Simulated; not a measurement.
# Na4TaN3: a trial structure relaxed, part 3 of 3

Aim: relax a trial structure of Na4TaN3 and see where it ends.

DFT PBE, scalar-relativistic, plane waves, PAW. Earlier steps stand in the parts before.

### 5 Full relaxation

The end of the coarse run is made exact in the group found at a tolerance of 0.06 Å and reduced to its primitive cell.

input.yaml

```yaml
crystal:
  lattice:
    - [5.3517373438, 0.0, 0.0]
    - [0.0, 5.3517373438, 0.0]
    - [0.0, 0.0, 5.3517373438]
  atoms:
    - { symbol: Na, position: [0.0, 0.0, 0.0] }
    - { symbol: Na, position: [0.5, 0.5, 0.0] }
    - { symbol: Na, position: [0.5, 0.0, 0.5] }
    - { symbol: Na, position: [0.0, 0.5, 0.5] }
    - { symbol: Ta, position: [0.5, 0.5, 0.5], spin: 2.52 }
    - { symbol: "N", position: [0.0, 0.0, 0.5], spin: -1.62 }
    - { symbol: "N", position: [0.0, 0.5, 0.0], spin: -1.62 }
    - { symbol: "N", position: [0.5, 0.0, 0.0], spin: -1.62 }
basis:
  ecutwfc: 420
kpoints:
  mp_grid: { grid: [8, 8, 8] }
hamiltonian:
  xc: pbe
scf:
  occupations: { method: gaussian, width: 0.1 }
output:
  forces: true
  stress: true
  eigenvalues: true
  populations: true
magnetization:
  spin_polarized: true
relax:
  adjacent_minimum: "off"
  f_tol: 0.01
  max_steps: 80
  cell: { stress_tol: 0.05 }
```

Run with:

```sh
dft run input.yaml --threads 1 --pin off --max-ram 2048MiB --backend cpu --events-out ev --progress --plain --runs-dir out
```

The program printed:

```text
Warning: RAYON_NUM_THREADS=1 ignored (pool sized by the plan → 1); use --threads N
[... 10 set-up lines as earlier in the session ...]
Crystal: 8 atoms, lattice volume = 153.280 Å³
Basis set: ecut = 420 eV, 2945 PW (Γ), exchange–correlation on 72×72×72 points (8 copies of the dense FFT grid, shifted against one another)
Bands: 44, of which v1, the nominal top of the filled ones, is band 32 counted from 1 (31 counted from 0)
[... 1 set-up line as earlier in the session ...]
Space group: Pm-3m (ITA 221), of the structure as read, at distance tolerance 5.4e-5 Å
Magnetic group: BNS 221.92 (UNI 1594), of the structure as read, at distance tolerance 5.4e-5 Å
k-points: 35 of 512
[... 7 set-up lines as earlier in the session ...]
Initial density: superposition of atomic densities (chi_scale 0.1, normalization cell, long waves kept (reshape's long-wave potential 0.08 eV rms))
Starting moments: Σ|m| = 7.38 μB on 4 of 8 sites
[... 2 set-up lines as earlier in the session ...]
SCF iter   1: F=—  HF=-17016.429438 eV  |F-HF|=—  |Δ(HF+E_count)|=         —  Δρ=4.23e-2 (↑4.23e-2 ↓3.55e-2)  dr2=1.22e1  dr2_m=1.51e-1  M=-1.970 μB ∫|m|=8.367 μB  β_m=0.30  ethr=3.10e-3  ⟨swp⟩=6.3  Hψ=12804  notcnv=0  defer=8
Mixer restart at iter 1: flushing history
preconditioner: auto → Kerker (q_TF=auto, 2.359 Å⁻¹)  [metal: Δε(μ)=0.026 eV  Ē_g=6.887 eV  σ=0.100 eV  W_gap=0.14  n_scr=32 (ndim 8)  ℏωp=14.7 eV  f_vac=0.000  D(μ)=4.19/eV (n_scr^D=26)]
spin=Collinear: Kerker preconditioning applied to the charge; magnetization (m = ρ↑ − ρ↓) channel mixes plain (no charge-response kernel on spin).
SCF iter   2: F=—  HF=-17014.620810 eV  |F-HF|=—  |Δ(HF+E_count)|=    1.81e0  Δρ=2.78e-2 (↑2.78e-2 ↓1.78e-2)  dr2=5.03e0  dr2_m=1.13e-1  M=-1.830 μB ∫|m|=8.556 μB  β_m=0.51  ethr=3.10e-3  ⟨swp⟩=2.3  Hψ=5263  notcnv=0  defer=229
SCF iter   3: F=—  HF=-17013.664849 eV  |F-HF|=—  |Δ(HF+E_count)|=   9.56e-1  Δρ=8.72e-3 (↑7.24e-3 ↓8.72e-3)  dr2=3.14e-1  dr2_m=2.15e-2  M=-1.110 μB ∫|m|=8.767 μB  β_m=0.76  ethr=3.10e-3  ⟨swp⟩=2.9  Hψ=5308  notcnv=0  defer=231
SCF iter   4: F=—  HF=-17014.245541 eV  |F-HF|=—  |Δ(HF+E_count)|=   5.81e-1  Δρ=3.67e-3 (↑3.17e-3 ↓3.67e-3)  dr2=8.81e-2  dr2_m=5.45e-3  M=-0.630 μB ∫|m|=8.854 μB  β_m=0.88  ethr=4.91e-4  ⟨swp⟩=2.1  Hψ=5067  notcnv=0  defer=238
SCF iter   5: F=—  HF=-17014.287475 eV  |F-HF|=—  |Δ(HF+E_count)|=         —  Δρ=2.46e-3 (↑2.46e-3 ↓2.06e-3)  dr2=1.49e-2  dr2_m=4.66e-3  M=-0.497 μB ∫|m|=9.109 μB  β_m=0.88  ethr=1.38e-4  ⟨swp⟩=2.0  Hψ=4281  notcnv=0  defer=238
Mixer restart at iter 5: flushing history
SCF iter   6: F=—  HF=-17014.305117 eV  |F-HF|=—  |Δ(HF+E_count)|=   1.76e-2  Δρ=1.71e-3 (↑1.71e-3 ↓1.08e-3)  dr2=7.39e-3  dr2_m=1.64e-3  M=-0.403 μB ∫|m|=9.235 μB  β_m=0.94  ethr=2.32e-5  ⟨swp⟩=2.0  Hψ=5233  notcnv=0  defer=235
SCF iter   7: F=—  HF=-17014.313498 eV  |F-HF|=—  |Δ(HF+E_count)|=   8.38e-3  Δρ=8.04e-4 (↑8.04e-4 ↓5.29e-4)  dr2=2.48e-3  dr2_m=3.28e-4  M=-0.344 μB ∫|m|=9.310 μB  β_m=0.97  ethr=1.15e-5  ⟨swp⟩=2.5  Hψ=5218  notcnv=0  defer=242
SCF iter   8: F=—  HF=-17014.314470 eV  |F-HF|=—  |Δ(HF+E_count)|=   9.71e-4  Δρ=4.58e-4 (↑4.58e-4 ↓2.52e-4)  dr2=4.37e-4  dr2_m=1.12e-4  M=-0.310 μB ∫|m|=9.347 μB  β_m=0.94  ethr=3.88e-6  ⟨swp⟩=2.0  Hψ=5333  notcnv=0  defer=246
SCF iter   9: F=—  HF=-17014.315063 eV  |F-HF|=—  |Δ(HF+E_count)|=   5.94e-4  Δρ=1.96e-4 (↑1.96e-4 ↓8.38e-5)  dr2=1.94e-4  dr2_m=1.56e-5  M=-0.316 μB ∫|m|=9.333 μB  β_m=0.97  ethr=6.82e-7  ⟨swp⟩=2.0  Hψ=5005  notcnv=0  defer=238
SCF iter  10: F=—  HF=-17014.315090 eV  |F-HF|=—  |Δ(HF+E_count)|=   2.64e-5  Δρ=4.42e-5 (↑3.99e-5 ↓4.42e-5)  dr2=3.99e-6  dr2_m=1.65e-6  M=-0.318 μB ∫|m|=9.338 μB  β_m=0.98  ethr=3.03e-7  ⟨swp⟩=2.0  Hψ=3487  notcnv=0  defer=234
SCF iter  11: F=—  HF=-17014.315451 eV  |F-HF|=—  |Δ(HF+E_count)|=   3.61e-4  Δρ=1.88e-5 (↑1.88e-5 ↓1.75e-5)  dr2=1.03e-6  dr2_m=2.32e-7  M=-0.318 μB ∫|m|=9.340 μB  β_m=0.99  ethr=6.24e-9  ⟨swp⟩=2.1  Hψ=5332  notcnv=0  defer=234
SCF iter  12: F=—  HF=-17014.315453 eV  |F-HF|=—  |Δ(HF+E_count)|=   1.60e-6  Δρ=6.33e-6 (↑6.33e-6 ↓5.51e-6)  dr2=1.34e-7  dr2_m=1.32e-8  M=-0.318 μB ∫|m|=9.339 μB  β_m=0.94  ethr=1.62e-9  ⟨swp⟩=2.0  Hψ=5057  notcnv=0  defer=234
SCF iter  13: F=—  HF=-17014.315453 eV  |F-HF|=—  |Δ(HF+E_count)|=   9.21e-8  Δρ=1.85e-6 (↑1.85e-6 ↓1.54e-6)  dr2=2.47e-8  dr2_m=7.64e-10  M=-0.318 μB ∫|m|=9.339 μB  β_m=0.97  ethr=2.10e-10  ⟨swp⟩=2.0  Hψ=5058  notcnv=0  defer=234
SCF iter  14: F=-17014.315453 eV  HF=-17014.315453 eV  |F-HF|=3.49e-9  |Δ(HF+E_count)|=   8.99e-9  Δρ=8.65e-7 (↑8.65e-7 ↓8.41e-7)  dr2=6.51e-9  dr2_m=5.50e-11  M=-0.318 μB ∫|m|=9.339 μB  ethr=3.86e-11  ⟨swp⟩=9.5  Hψ=12526  notcnv=0
SCF 1 converged in 14 iterations: F = -17014.315453 eV  dr2 = 6.51e-9
relax step   1: F+E_penalty+E_count = -17014.31545266 eV  Δ(F+E_penalty+E_count) = +0.000e0 eV  max|allowed force component| = 2.511e-28 eV/Å  Δτ_max = 0.0000 Å  P = +0.137 GPa  Ω = 153.280 Å³  (14 SCF iters, dr2 threshold 1.00e-7 eV, accepted)
Crystal: 8 atoms, lattice volume = 153.877 Å³
Basis set: ecut = 420 eV, 2969 PW (Γ), exchange–correlation on 72×72×72 points (8 copies of the dense FFT grid, shifted against one another)
Initial density: handed on by an earlier stage of this run
Starting moments: Σ|m| = 7.38 μB on 4 of 8 sites; this step starts from the density that it was given
Initial wavefunctions: those handed on with the density
iter 1 solved again at ethr=4.26e-8 eV; its pass at ethr=3.10e-3 eV (dr2=2.73e-5 eV) is discarded
SCF iter   1: F=—  HF=-17014.315101 eV  |F-HF|=—  |Δ(HF+E_count)|=         —  Δρ=1.59e-4 (↑1.13e-4 ↓1.59e-4)  dr2=2.13e-5  dr2_m=2.21e-5  M=-0.320 μB ∫|m|=9.355 μB  β_m=0.65  ethr=4.26e-8  ⟨swp⟩=2.3  Hψ=12676  notcnv=0
preconditioner: auto → Kerker (q_TF=auto, 1.818 Å⁻¹)  [metal: Δε(μ)=0.049 eV  Ē_g=7.690 eV  σ=0.100 eV  W_gap=0.26  n_scr=18 (ndim 8)  ℏωp=14.7 eV  f_vac=0.000  D(μ)=2.35/eV (n_scr^D=18)]
spin=Collinear: Kerker preconditioning applied to the charge; magnetization (m = ρ↑ − ρ↓) channel mixes plain (no charge-response kernel on spin).
SCF iter   2: F=—  HF=-17014.315105 eV  |F-HF|=—  |Δ(HF+E_count)|=   3.50e-6  Δρ=5.71e-5 (↑5.71e-5 ↓5.00e-5)  dr2=2.34e-6  dr2_m=3.19e-6  M=-0.321 μB ∫|m|=9.354 μB  β_m=0.58  ethr=3.33e-8  ⟨swp⟩=2.2  Hψ=4950  notcnv=0
SCF iter   3: F=—  HF=-17014.315112 eV  |F-HF|=—  |Δ(HF+E_count)|=   7.54e-6  Δρ=1.92e-5 (↑1.92e-5 ↓1.75e-5)  dr2=5.95e-7  dr2_m=3.50e-7  M=-0.322 μB ∫|m|=9.353 μB  β_m=0.73  ethr=3.65e-9  ⟨swp⟩=2.0  Hψ=3992  notcnv=0
SCF iter   4: F=—  HF=-17014.315115 eV  |F-HF|=—  |Δ(HF+E_count)|=   2.44e-6  Δρ=7.70e-6 (↑7.70e-6 ↓5.96e-6)  dr2=1.30e-7  dr2_m=4.50e-8  M=-0.322 μB ∫|m|=9.352 μB  β_m=0.86  ethr=9.30e-10  ⟨swp⟩=2.0  Hψ=4988  notcnv=0
SCF iter   5: F=—  HF=-17014.315115 eV  |F-HF|=—  |Δ(HF+E_count)|=   5.32e-7  Δρ=4.73e-6 (↑4.73e-6 ↓2.13e-6)  dr2=9.45e-8  dr2_m=1.14e-8  M=-0.323 μB ∫|m|=9.351 μB  β_m=0.93  ethr=2.03e-10  ⟨swp⟩=2.0  Hψ=5169  notcnv=0
SCF iter   6: F=—  HF=-17014.315115 eV  |F-HF|=—  |Δ(HF+E_count)|=   7.82e-8  Δρ=1.88e-6 (↑1.88e-6 ↓1.62e-6)  dr2=1.24e-8  dr2_m=8.22e-10  M=-0.323 μB ∫|m|=9.351 μB  β_m=0.88  ethr=1.48e-10  ⟨swp⟩=3.0  Hψ=6058  notcnv=0
SCF iter   7: F=—  HF=-17014.315115 eV  |F-HF|=—  |Δ(HF+E_count)|=   2.78e-9  Δρ=8.22e-7 (↑8.22e-7 ↓3.03e-7)  dr2=3.46e-9  dr2_m=1.87e-10  M=-0.323 μB ∫|m|=9.351 μB  β_m=0.91  ethr=1.94e-11  ⟨swp⟩=2.3  Hψ=5318  notcnv=0
SCF iter   8: F=-17014.315115 eV  HF=-17014.315115 eV  |F-HF|=1.08e-8  |Δ(HF+E_count)|=   3.84e-9  Δρ=1.48e-6 (↑1.48e-6 ↓1.58e-7)  dr2=1.22e-8  dr2_m=6.99e-10  M=-0.323 μB ∫|m|=9.351 μB  ethr=5.41e-12  ⟨swp⟩=1.1  Hψ=7108  notcnv=0
the search or the solves at the SCF's close seem to have found levels that the self-consistency loop had missed (the run counts 1). By its estimate they hold under 1e-12 electrons; where the run keeps them, the occupations were computed again with them
SCF 2 converged in 8 iterations: F = -17014.315115 eV  dr2 = 1.22e-8
relax step   2: F+E_penalty+E_count = -17014.31511528 eV  Δ(F+E_penalty+E_count) = +3.374e-4 eV  max|allowed force component| = 1.195e-29 eV/Å  Δτ_max = 0.0000 Å  P = +0.037 GPa  Ω = 153.877 Å³  energy of the carried Pulay correction = -6.620e-4 eV  (8 SCF iters, dr2 threshold 4.70e-8 eV, accepted)
Initial wavefunctions: pseudopotential atomic-orbital guess (no wavefunctions were taken with the density)
iter 1 solved again at ethr=3.23e-8 eV; its pass at ethr=3.10e-3 eV (dr2=2.07e-5 eV) is discarded
SCF iter   1: F=—  HF=-17014.314919 eV  |F-HF|=—  |Δ(HF+E_count)|=         —  Δρ=7.64e-5 (↑7.64e-5 ↓7.32e-5)  dr2=1.57e-6  dr2_m=2.61e-8  M=-0.323 μB ∫|m|=9.351 μB  β_m=0.65  ethr=3.23e-8  ⟨swp⟩=3.2  Hψ=20336  notcnv=0
preconditioner: auto → Kerker (q_TF=auto, 1.818 Å⁻¹)  [metal: Δε(μ)=0.049 eV  Ē_g=7.688 eV  σ=0.100 eV  W_gap=0.26  n_scr=18 (ndim 8)  ℏωp=14.7 eV  f_vac=0.000  D(μ)=2.36/eV (n_scr^D=18)]
spin=Collinear: Kerker preconditioning applied to the charge; magnetization (m = ρ↑ − ρ↓) channel mixes plain (no charge-response kernel on spin).
SCF iter   2: F=—  HF=-17014.315676 eV  |F-HF|=—  |Δ(HF+E_count)|=   7.57e-4  Δρ=2.77e-5 (↑2.77e-5 ↓2.65e-5)  dr2=3.40e-7  dr2_m=4.31e-9  M=-0.323 μB ∫|m|=9.351 μB  β_m=0.47  ethr=2.46e-9  ⟨swp⟩=2.0  Hψ=3988  notcnv=0
SCF iter   3: F=—  HF=-17014.315741 eV  |F-HF|=—  |Δ(HF+E_count)|=   6.50e-5  Δρ=1.77e-5 (↑1.77e-5 ↓1.66e-5)  dr2=1.28e-7  dr2_m=3.45e-9  M=-0.323 μB ∫|m|=9.351 μB  β_m=0.74  ethr=5.31e-10  ⟨swp⟩=2.0  Hψ=3786  notcnv=0
SCF iter   4: F=—  HF=-17014.315785 eV  |F-HF|=—  |Δ(HF+E_count)|=   4.42e-5  Δρ=2.59e-6 (↑2.59e-6 ↓2.29e-6)  dr2=3.30e-8  dr2_m=8.27e-10  M=-0.323 μB ∫|m|=9.351 μB  β_m=0.87  ethr=2.01e-10  ⟨swp⟩=2.1  Hψ=4470  notcnv=0
SCF iter   5: F=—  HF=-17014.315786 eV  |F-HF|=—  |Δ(HF+E_count)|=   6.44e-7  Δρ=7.39e-7 (↑7.39e-7 ↓4.28e-7)  dr2=1.13e-9  dr2_m=2.84e-10  M=-0.323 μB ∫|m|=9.351 μB  β_m=0.93  ethr=5.16e-11  ⟨swp⟩=2.0  Hψ=3670  notcnv=0
SCF iter   6: F=—  HF=-17014.315840 eV  |F-HF|=—  |Δ(HF+E_count)|=   5.44e-5  Δρ=1.21e-6 (↑1.21e-6 ↓1.12e-6)  dr2=4.63e-9  dr2_m=1.53e-9  M=-0.323 μB ∫|m|=9.351 μB  β_m=0.93  ethr=1.77e-12  ⟨swp⟩=3.0  Hψ=5990  notcnv=0
SCF iter   7: F=—  HF=-17014.315840 eV  |F-HF|=—  |Δ(HF+E_count)|=   2.88e-9  Δρ=6.32e-7 (↑6.32e-7 ↓5.44e-7)  dr2=1.16e-9  dr2_m=4.03e-10  M=-0.323 μB ∫|m|=9.351 μB  β_m=0.97  ethr=1.77e-12  ⟨swp⟩=2.1  Hψ=4787  notcnv=0
SCF iter   8: F=—  HF=-17014.315840 eV  |F-HF|=—  |Δ(HF+E_count)|=   1.03e-9  Δρ=1.25e-7 (↑1.01e-7 ↓1.25e-7)  dr2=4.45e-11  dr2_m=1.04e-11  M=-0.323 μB ∫|m|=9.351 μB  β_m=0.86  ethr=1.77e-12  ⟨swp⟩=2.1  Hψ=4122  notcnv=0
SCF iter   9: F=-17014.315840 eV  HF=-17014.315840 eV  |F-HF|=0.00e0  |Δ(HF+E_count)|=  4.37e-11  Δρ=3.69e-8 (↑3.69e-8 ↓3.53e-8)  dr2=5.80e-12  dr2_m=1.07e-12  M=-0.323 μB ∫|m|=9.351 μB  ethr=1.00e-12  ⟨swp⟩=2.3  Hψ=8764  notcnv=0
SCF 3 converged in 9 iterations: F = -17014.315840 eV  dr2 = 5.80e-12
relax step   3: F+E_penalty+E_count = -17014.31584030 eV  Δ(F+E_penalty+E_count) = -7.250e-4 eV  max|allowed force component| = 9.844e-30 eV/Å  Δτ_max = 0.0000 Å  P = +0.044 GPa  Ω = 153.877 Å³  stress off target by 4.39e-2 GPa  SCF on the basis re-selected at this cell (its energy is not comparable with the rows above)  (9 SCF iters)
basis re-selected at this cell: Δ(F+E_penalty+E_count) = -7.250e-4 eV, ΔP = +0.007 GPa vs the last step (what re-selecting the basis moved, of the pressure what is left beyond the Pulay correction that the steps carried, after the strain that the cell walked since its last selection, with what the two solves' SCF thresholds leave and, on support functions, any second-order correction that the steps lacked; it is no measure of the basis error at this ecutwfc). This SCF's stress stands 4.39e-2 GPa from its target on what of the cell is left free (relax.cell.stress_tol is 5.00e-2 GPa) and its largest allowed force component is 9.84e-30 eV/Å (relax.f_tol is 1.00e-2 eV/Å): within both
SCF converged after 9 iterations
Magnetization: -0.3229 μB (31.8386 up, 32.1614 down)
Absolute magnetization: 9.3517 μB (∫|ρ↑−ρ↓|, with the PAW one-centre terms)
Spin contamination: 3.9752 ħ² per cell (⟨S²⟩ above its minimum at these occupations)
Per-site moments (μB) at R_I (Å): [(-0.010213456621231586, 1.1052291334806568), (0.0988589363520166, 1.1052291334806568), (0.09885893635201672, 1.1052291334806568), (0.09885893635201637, 1.1052291334806568), (2.2933866329554324, 1.1052291334806568), (-1.4834434232081417, 1.1052291334806568), (-1.4834434232081404, 1.1052291334806568), (-1.483443423208142, 1.1052291334806568)]
Free energy (F): -17014.315840 eV
Harris-Foulkes:  -17014.315840 eV  (|F-HF|=0.00e0)
Internal energy: -17014.304013 eV  (E = F + TS)
E sigma→0 (E₀):  -17014.309927 eV
Entropy (-TS):   -0.011827 eV (-1.478 meV/atom)
Fermi energy:    4.235868 eV
--- Per-component energies (eV) ---
  E_band       = -1140.122126
  E_kinetic    = 1216.903457
  E_local      = -6751.930652  (includes V_loc(G=0)·N_el)
  E_nonlocal   = 620.030021
  E_hartree    = 2360.286388
  E_xc         = -545.387741
  E_vxc        = -620.837500  (∫ρ·V_xc dr)
  E_paw        = -9827.596857  (= ΣΔE_a)
  E_vpaw       = -324.860617  (= ΣTr[D̂ρ^β])
  E_aug_tail   = 0.000442  (compensation charges beyond the density's cutoff)
  E_ewald      = -4086.609072
  E_smearing   = -0.011827  (= −TS)
  E_closure    = -0.000000  (closes the sum)
  Σ components = -17014.315840   (vs F -17014.315840, Δ=0.00e0)
--- Forces (eV/Å), atoms counted from 1 ---
  atom   1  Na     0.00000000     0.00000000    -0.00000000
  atom   2  Na     0.00000000     0.00000000     0.00000000
  atom   3  Na    -0.00000000    -0.00000000     0.00000000
  atom   4  Na     0.00000000    -0.00000000     0.00000000
  atom   5  Ta    -0.00000000     0.00000000     0.00000000
  atom   6  N      0.00000000    -0.00000000     0.00000000
  atom   7  N     -0.00000000     0.00000000    -0.00000000
  atom   8  N      0.00000000    -0.00000000     0.00000000
  max |Σ_I F_I| component: 2.95e-29 eV/Å
--- Stress (GPa, compression-positive) ---
        0.043891       0.000000      -0.000000
        0.000000       0.043891       0.000000
       -0.000000       0.000000       0.043891
  P = ⅓ Tr σ = 0.0439 GPa (0.439 kbar)
--- Band table (eV; the first three rows and the last of 70) ---
  k-point 0 ↑: bands = ["-64.1746", "-47.2899", "-47.2886", "-47.2886", "-46.4356", "-31.0094", "-31.0094", "-31.0094", "-19.4039", "-19.4039", "-19.4039", "-19.1366", "-19.1366", "-19.1366", "-19.1335", "-19.1335", "-19.1335", "-18.3566", "-18.3566", "-18.3566", "-6.9999", "-6.5123", "-6.5123", "1.3203", "3.0418", "3.0418", "3.0418", "3.3225", "3.3225", "3.6588", "3.6588", "3.6588", "4.3207", "4.3207", "4.3207", "5.0091", "5.0091", "5.0091", "8.7535", "8.7535", "8.7535", "9.8306", "12.5347", "12.5347"]
  k-point 1 ↑: bands = ["-64.1746", "-47.2899", "-47.2886", "-47.2886", "-46.4356", "-31.0094", "-31.0094", "-31.0083", "-19.4084", "-19.4039", "-19.4039", "-19.1368", "-19.1365", "-19.1365", "-19.1337", "-19.1337", "-19.1337", "-18.3569", "-18.3566", "-18.3566", "-6.9795", "-6.5254", "-6.5085", "1.2446", "2.9942", "2.9942", "3.1821", "3.2287", "3.3772", "3.6624", "3.6632", "3.6632", "4.4152", "4.4284", "4.4284", "4.9689", "4.9813", "4.9813", "8.3062", "8.6448", "8.6448", "10.1395", "12.6208", "12.6756"]
  k-point 2 ↑: bands = ["-64.1746", "-47.2898", "-47.2889", "-47.2886", "-46.4356", "-31.0094", "-31.0094", "-31.0055", "-19.4191", "-19.4038", "-19.4038", "-19.1374", "-19.1364", "-19.1364", "-19.1341", "-19.1341", "-19.1341", "-18.3574", "-18.3567", "-18.3567", "-6.9234", "-6.5639", "-6.4991", "1.0889", "2.8932", "2.8932", "3.0482", "3.4839", "3.5524", "3.6712", "3.6982", "3.6982", "4.5986", "4.6308", "4.6308", "4.8913", "4.9453", "4.9453", "7.4873", "8.3851", "8.3851", "10.6827", "12.5887", "12.8742"]
  k-point 34 ↓: bands = ["-63.0109", "-47.2388", "-47.2388", "-47.2388", "-46.4412", "-29.3653", "-29.3653", "-29.3653", "-19.3533", "-19.3278", "-19.3278", "-19.1148", "-19.1148", "-19.1148", "-19.0873", "-19.0873", "-19.0873", "-18.3625", "-18.3625", "-18.3625", "-8.8734", "-8.8734", "-8.8734", "1.1566", "1.4677", "1.4677", "1.4677", "2.6491", "2.6491", "2.7564", "2.7564", "2.7564", "4.2139", "5.8211", "5.8211", "5.8211", "6.3323", "6.3323", "8.9450", "8.9450", "8.9450", "11.2617", "11.2617", "11.2617"]
--- Relaxed structure (2 steps of the walk, 2 accepted, 1 SCFs on fresh bases) ---
  F+E_penalty+E_count = -17014.31584030 eV   max|allowed force component| = 9.844e-30 eV/Å   (the final SCF, on the basis selected at the relaxed cell)
  cell:  # Å, volume = 153.8775 Å³
    - [5.358686707785002, 5.216060266048763e-35, -4.81482486096809e-35]
    - [5.216060266048763e-35, 5.358686707785002, 0.0]
    - [-4.81482486096809e-35, 0.0, 5.358686707785002]
  atoms:
    - { symbol: Na, position: [7.572265473771079e-35, 8.247021803117018e-36, -2.998917019315279e-36] }
    - { symbol: Na, position: [0.5, 0.5, 8.996751057945838e-36] }
    - { symbol: Na, position: [0.5, -3.748646274144099e-36, 0.5] }
    - { symbol: Na, position: [-2.12173379116556e-34, 0.5, 0.5] }
    - { symbol: Ta, position: [0.5, 0.5, 0.5] }
    - { symbol: N, position: [8.172048877634135e-35, -9.746480312774657e-36, 0.5] }
    - { symbol: N, position: [-5.622969411216148e-35, 0.5, -2.0992419135206956e-35] }
    - { symbol: N, position: [0.5, -1.5744314351405216e-35, 2.998917019315279e-36] }
--- Löwdin populations: 8 sites ---
  site symbol       q [e]    m [muB]
     0     Na      8.3419     0.0623
     1     Na      8.4384     0.1132
     2     Na      8.4384     0.1132
     3     Na      8.4384     0.1132
     4     Ta     12.9631     4.2346
     5      N      5.7095    -1.6913
     6      N      5.7095    -1.6913
     7      N      5.7095    -1.6913
  spilling = 0.003925 (of n_electrons = 64.000000)
```

It took 2.9 min on 1 thread of Arm Neoverse N1, shared host; peak memory 0.63 GiB.

Relaxation path:

| step | E - E(step 1) (eV/cell) | largest force component (eV/Å) | pressure (GPa) | volume (Å³) |
| --- | --- | --- | --- | --- |
| 1 | 0.0000 | 0.0000 | 0.14 | 153.28 |
| 2 | 0.0003 | 0.0000 | 0.04 | 153.88 |
| 3 | -0.0004 | 0.0000 | 0.04 | 153.88 |

Step 1 is the start. Step 3 repeats the geometry before it on a plane-wave basis chosen anew for that cell, so its energy need not be comparable with the rows above.

|  | before | after | change |
| --- | --- | --- | --- |
| a (Å) | 5.352 | 5.359 | +0.1 % |
| b (Å) | 5.352 | 5.359 | +0.1 % |
| c (Å) | 5.352 | 5.359 | +0.1 % |
| volume (Å³/atom) | 19.16 | 19.23 | +0.4 % |
| shortest distance (Å) | 2.676 | 2.679 | +0.1 % |
| space group (0.01 Å) | Pm-3m | Pm-3m | same |

The run keeps the 48 symmetry operations of the start, so it could not have lowered the symmetry.

By site:

| atom | moment in the atom's sphere (μB) | Löwdin electrons |
| --- | --- | --- |
| Na1 | -0.01 | 8.34 |
| Na2 | 0.10 | 8.44 |
| Na3 | 0.10 | 8.44 |
| Na4 | 0.10 | 8.44 |
| Ta5 | 2.29 | 12.96 |
| N6 | -1.48 | 5.71 |
| N7 | -1.48 | 5.71 |
| N8 | -1.48 | 5.71 |

The Löwdin counts miss 0.25 of the 64 electrons, which the atomic orbitals do not span, so they are no charges.

### 6 Outcome

This closing draws on all 3 parts. Changes of volume or cell count from the first structure of part 1.

| quantity | value |
| --- | --- |
| symmetry at the end (tolerance 0.05 Å) | space group Pm-3m (No. 221) |
| conventional cell | a = 5.359 Å, b = 5.359 Å, c = 5.359 Å, α = 90.00°, β = 90.00°, γ = 90.00° |
| volume | 19.23 Å³/atom |
| energy over the elements (uncorrected; H, N, O, F and Cl as molecules) | +1.96 eV/atom |
| gap on the mesh | none (metal) |
| total moment | -0.32 μB/cell |

The space group Pm-3m (No. 221) is kept, and the volume per atom grows by 24.7 % from the first guess. With a positive formation energy it can't be a ground state. No finished test with a distortion of lower symmetry is shown, so the end may be a saddle point. The runs treat Ta without spin-orbit coupling. Other magnetic orders were not searched.
